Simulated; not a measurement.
**Li3ScCl6 (Fm-3m): relaxation of cell and ions, by script**

Wanted for Li3ScCl6 (Fm-3m): a relaxation of cell and ions.

Computed with the Python package of the program. Level of theory: DFT PBEsol, plane waves, PAW.

**1. The structure**

The structure is cubic, space group Fm-3m (No. 225). The conventional cell has a = 9.921 Å, b = 9.921 Å, c = 9.921 Å, α = 90.00°, β = 90.00°, γ = 90.00°. Around Li (site symmetry -43m) lie 12 Cl at 3.51 Å. Li (site symmetry m-3m) has 6 Cl at 2.49 Å as nearest neighbours. Around Sc (site symmetry m-3m) lie 6 Cl at 2.47 Å. Cl (site symmetry 4mm) has 1 Sc at 2.47 Å and 5 Li at 2.49 to 3.51 Å as nearest neighbours.

The script holds or builds the structure itself.

**2. Script**

The input, run_vcrelax.py:

```python
"""Variable-cell relaxation of Li3ScCl6."""

from dataclasses import dataclass

import dft as az
from ase import Atoms
from ase.io import write
import matplotlib.pyplot as plt
import numpy as np


@dataclass(frozen=True)
class RunConfig:
    smearing: str = "Fixed"
    k_density: float = 2.3
    force_tol: float = 0.02


settings = RunConfig()

def edges_and_angles(cell):
    cell = np.asarray(cell)
    a, b, c = np.linalg.norm(cell, axis=1)
    cosines = cell[1] @ cell[2] / (b * c), cell[0] @ cell[2] / (a * c), cell[0] @ cell[1] / (a * b)
    return (a, b, c, *np.degrees(np.arccos(cosines)))

lattice = az.Lattice.of(
    (0.0, 4.960479, 4.960479),
    (4.960479, 0.0, 4.960479),
    (4.960479, 4.960479, 0.0),
)
sites = [
    ("Li", (0.75, 0.75, 0.75)),
    ("Li", (0.25, 0.25, 0.25)),
    ("Li", (0.5, 0.5, 0.5)),
    ("Sc", (0.0, 0.0, 0.0)),
    ("Cl", (0.750918, 0.249082, 0.249082)),
    ("Cl", (0.249082, 0.249082, 0.750918)),
    ("Cl", (0.249082, 0.750918, 0.750918)),
    ("Cl", (0.249082, 0.750918, 0.249082)),
    ("Cl", (0.750918, 0.249082, 0.750918)),
    ("Cl", (0.750918, 0.750918, 0.249082)),
]
crystal = az.Crystal(lattice=lattice)
for symbol, position in sites:
    crystal = crystal.atom(symbol, position)

# every cell quantity that the symmetry leaves free
setup = (
    crystal.calculation()
    .occupations(settings.smearing)
    .functional(az.Functional.PBESOL)
    .kpoints(density=settings.k_density)
    .relax(force_tolerance=settings.force_tol, cell=True)
)
steps = []


def collect(event):
    if event["event"] == "relax_step":
        steps.append(event["data"])


out = setup.session().plan().execute(on_event=collect)
summary = out.report
print("step   energy (eV)     max comp. (eV/A)   P (GPa)  SCF")
for s in steps:
    print(f"{s['step']:4d} {s['lagrangian_ev']:15.5f} {s['allowed_force_max_ev_ang']:12.4f} {s['pressure_gpa']:10.3f} {s['n_scf']:5d}")

first, last = steps[0], steps[-1]
symbols = [site.symbol for site in out.lattice.sites]
print(f"energy gained {first['lagrangian_ev'] - last['lagrangian_ev']:.4f} eV in {len(steps) - 1} steps")
for label, vectors in (("before", first["cell_ang"]), ("after", out.lattice.cell_ang)):
    print(label, "a b c (A) {:.4f} {:.4f} {:.4f}  angles {:.2f} {:.2f} {:.2f}".format(*edges_and_angles(vectors)), f" V = {abs(np.linalg.det(vectors)):.3f} A^3")
print("final stress xx yy zz (GPa, compression positive):", np.round(np.diag(summary["stress_gpa"]), 3) + 0.0)

fig, (top, bottom) = plt.subplots(2, 1, sharex=True, figsize=(4.5, 4))
top.plot([s["lagrangian_ev"] - last["lagrangian_ev"] for s in steps], "o-")
top.set_ylabel("E - E(final) (eV)")
bottom.semilogy([max(s["allowed_force_max_ev_ang"], 1e-6) for s in steps], "s-")
bottom.set(xlabel="step", ylabel="largest force (eV/A)")
fig.tight_layout()
fig.savefig("relax.png", dpi=100)

relaxed = Atoms(symbols, positions=[site.position_ang for site in out.lattice.sites], cell=out.lattice.cell_ang, pbc=True)
write("relaxed.cif", relaxed, format="cif")

n_atoms = len(summary["lattice"]["sites"])
print("F =", round(summary["free_energy_ev"], 4), "eV for", n_atoms, "atoms")
print("E(sigma -> 0) =", round(summary["energy_sigma0_ev"], 4), "eV, TS =", round(summary["entropy_ts_ev"], 5), "eV")
print("closed by", summary["closed_by"], "after", summary["n_iterations"], "iterations")

used = summary["setup"]
print("cutoffs (eV):", used["ecut_ev"], used["ecutrho_ev"], " FFT grid:", used["fft_dense"])
print("cell volume {:.3f} A^3, {} symmetry operations".format(used["cell_volume_ang3"], used["n_sym_ops"]))
```

**3. The calls as engine input**

The package turns the script's settings into the engine's input:

```yaml
crystal:
  lattice:
    - [0.0, 4.960479, 4.960479]
    - [4.960479, 0.0, 4.960479]
    - [4.960479, 4.960479, 0.0]
  atoms:
    - { symbol: Li, position: [0.75, 0.75, 0.75] }
    - { symbol: Li, position: [0.25, 0.25, 0.25] }
    - { symbol: Li, position: [0.5, 0.5, 0.5] }
    - { symbol: Sc, position: [0.0, 0.0, 0.0] }
    - { symbol: Cl, position: [0.750918, 0.249082, 0.249082] }
    - { symbol: Cl, position: [0.249082, 0.249082, 0.750918] }
    - { symbol: Cl, position: [0.249082, 0.750918, 0.750918] }
    - { symbol: Cl, position: [0.249082, 0.750918, 0.249082] }
    - { symbol: Cl, position: [0.750918, 0.249082, 0.750918] }
    - { symbol: Cl, position: [0.750918, 0.750918, 0.249082] }
kpoints:
  mp_grid:
    kspacing: 0.4347826086956522
hamiltonian:
  xc: pbesol
scf:
  occupations:
    method: fixed
relax:
  f_tol: 0.02
  cell: {}
```

**4. Running it**

Command:

```bash
$ python run_vcrelax.py
```

The program printed:

```text
DeckWarning: basis.ecutwfc = 420 eV, auto-derived from the records' recommended cutoffs: set by Li (normal level)
step   energy (eV)     max comp. (eV/A)   P (GPa)  SCF
   1     -9102.39037       0.1369     -1.532     7
   2     -9102.44626       0.0636     -0.213     6
   3     -9102.44806       0.0773      0.037     5
   4     -9102.44998       0.0028      0.001     4
   5     -9102.44977       0.0027      0.002     5
energy gained 0.0594 eV in 4 steps
before a b c (A) 7.0152 7.0152 7.0152  angles 60.00 60.00 60.00  V = 244.119 A^3
after a b c (A) 6.8910 6.8910 6.8910  angles 60.00 60.00 60.00  V = 231.384 A^3
final stress xx yy zz (GPa, compression positive): [0.002 0.002 0.002]
F = -9102.4498 eV for 10 atoms
E(sigma -> 0) = -9102.4498 eV, TS = 0.0 eV
closed by deck_thresholds after 5 iterations
cutoffs (eV): 420.0 1680.0  FFT grid: [48, 48, 48]
cell volume 231.384 A^3, 48 symmetry operations
```

(Warnings from the package without file and line.)

Run time: 13 s. Hardware: 1 thread of Arm Neoverse V1, shared host; peak memory 0.61 GiB.

File relaxed.cif afterwards:

```cif
data_image0
_chemical_formula_structural       Li3ScCl6
_chemical_formula_sum              "Li3 Sc1 Cl6"
_cell_length_a       6.891006145986598
_cell_length_b       6.891006145986598
_cell_length_c       6.891006145986598
_cell_angle_alpha    59.99999999999999
_cell_angle_beta     59.99999999999999
_cell_angle_gamma    59.99999999999999

_space_group_name_H-M_alt    "P 1"
_space_group_IT_number       1

loop_
  _space_group_symop_operation_xyz
  'x, y, z'

loop_
  _atom_site_type_symbol
  _atom_site_label
  _atom_site_symmetry_multiplicity
  _atom_site_fract_x
  _atom_site_fract_y
  _atom_site_fract_z
  _atom_site_occupancy
  Li  Li1       1.0  0.7500000000000001  0.7500000000000001  0.7500000000000001  1.0000
  Li  Li2       1.0  0.25  0.25  0.25  1.0000
  Li  Li3       1.0  0.5  0.5  0.5  1.0000
  Sc  Sc1       1.0  4.502501623976507e-19  5.682769039970411e-20  0.0  1.0000
  Cl  Cl1       1.0  0.749809547018034  0.2501904529819659  0.2501904529819659  1.0000
  Cl  Cl2       1.0  0.2501904529819659  0.2501904529819659  0.749809547018034  1.0000
  Cl  Cl3       1.0  0.25019045298196574  0.749809547018034  0.7498095470180343  1.0000
  Cl  Cl4       1.0  0.2501904529819659  0.749809547018034  0.2501904529819659  1.0000
  Cl  Cl5       1.0  0.749809547018034  0.25019045298196574  0.7498095470180343  1.0000
  Cl  Cl6       1.0  0.7498095470180342  0.7498095470180342  0.25019045298196585  1.0000
```

Lines on the test bed's own set-up are left out of the output.

**5. Size and end state of the run**

The report of the run holds:

```
                                                                  item        value
                                                     SCF cycles in all           27
                                                       k-points solved            4
                                                           plane waves         4573
                                                                 bands           41
                                                     valence electrons           62
                                                      free energy (eV)  -9102.44977
                                                      Fermi level (eV)        1.622
lowest empty less highest filled level on the mesh, by band count (eV)        3.724
                              pressure (GPa; positive when compressed)         0.00
```

**6. The relaxation, step by step**

Step by step:

| step | E - E(step 1) (eV/cell) | largest force component (eV/Å) | pressure (GPa) | volume (Å³) |
| --- | --- | --- | --- | --- |
| 1 | 0.0000 | 0.1369 | -1.53 | 244.12 |
| 2 | -0.0559 | 0.0636 | -0.21 | 234.11 |
| 3 | -0.0577 | 0.0773 | 0.04 | 230.05 |
| 4 | -0.0596 | 0.0028 | 0.00 | 231.38 |
| 5 | -0.0594 | 0.0027 | 0.00 | 231.38 |

Step 1 is the start. Step 5 repeats the geometry before it on a plane-wave basis chosen anew for that cell, so its energy need not be comparable with the rows above.

Lengths and angles in the start's conventional setting:

|  | before | after | change |
| --- | --- | --- | --- |
| a (Å) | 9.921 | 9.745 | -1.8 % |
| b (Å) | 9.921 | 9.745 | -1.8 % |
| c (Å) | 9.921 | 9.745 | -1.8 % |
| volume (Å³/atom) | 24.41 | 23.14 | -5.2 % |
| shortest distance (Å) | 2.471 | 2.434 | -1.5 % |
| space group (0.01 Å) | Fm-3m | Fm-3m | same |

Forces and stress were held to the start's 48 operations: a distortion of lower symmetry was not tested.

**7. What came out**

| quantity | value |
| --- | --- |
| free energy | -9102.4498 eV (-910.2450 eV/atom) |
| moves of the relaxation | 3 |
| energy gained (ahead of the last change of basis) | 6.0 meV/atom |
| last largest force component | 0.0027 eV/Å |
| relaxed conventional cell | a = 9.745 Å, b = 9.745 Å, c = 9.745 Å, α = 90.00°, β = 90.00°, γ = 90.00° |
| space group at the end | Fm-3m |

Over 3 moves the cell shrank by 5.2 % in volume, and the space group stayed Fm-3m. What to keep in mind:
- The run is spin-unpolarised.
- Energies along a relaxation are free energies. Rows at an unchanged volume are solved on a plane-wave basis chosen afresh for that cell, so the energy jumps there and such rows are no steps of the walk.
- Edges and angles that the script prints are those of the cell as typed, here a primitive one.
- This cell is a computed structure, which may not be the phase found in nature.
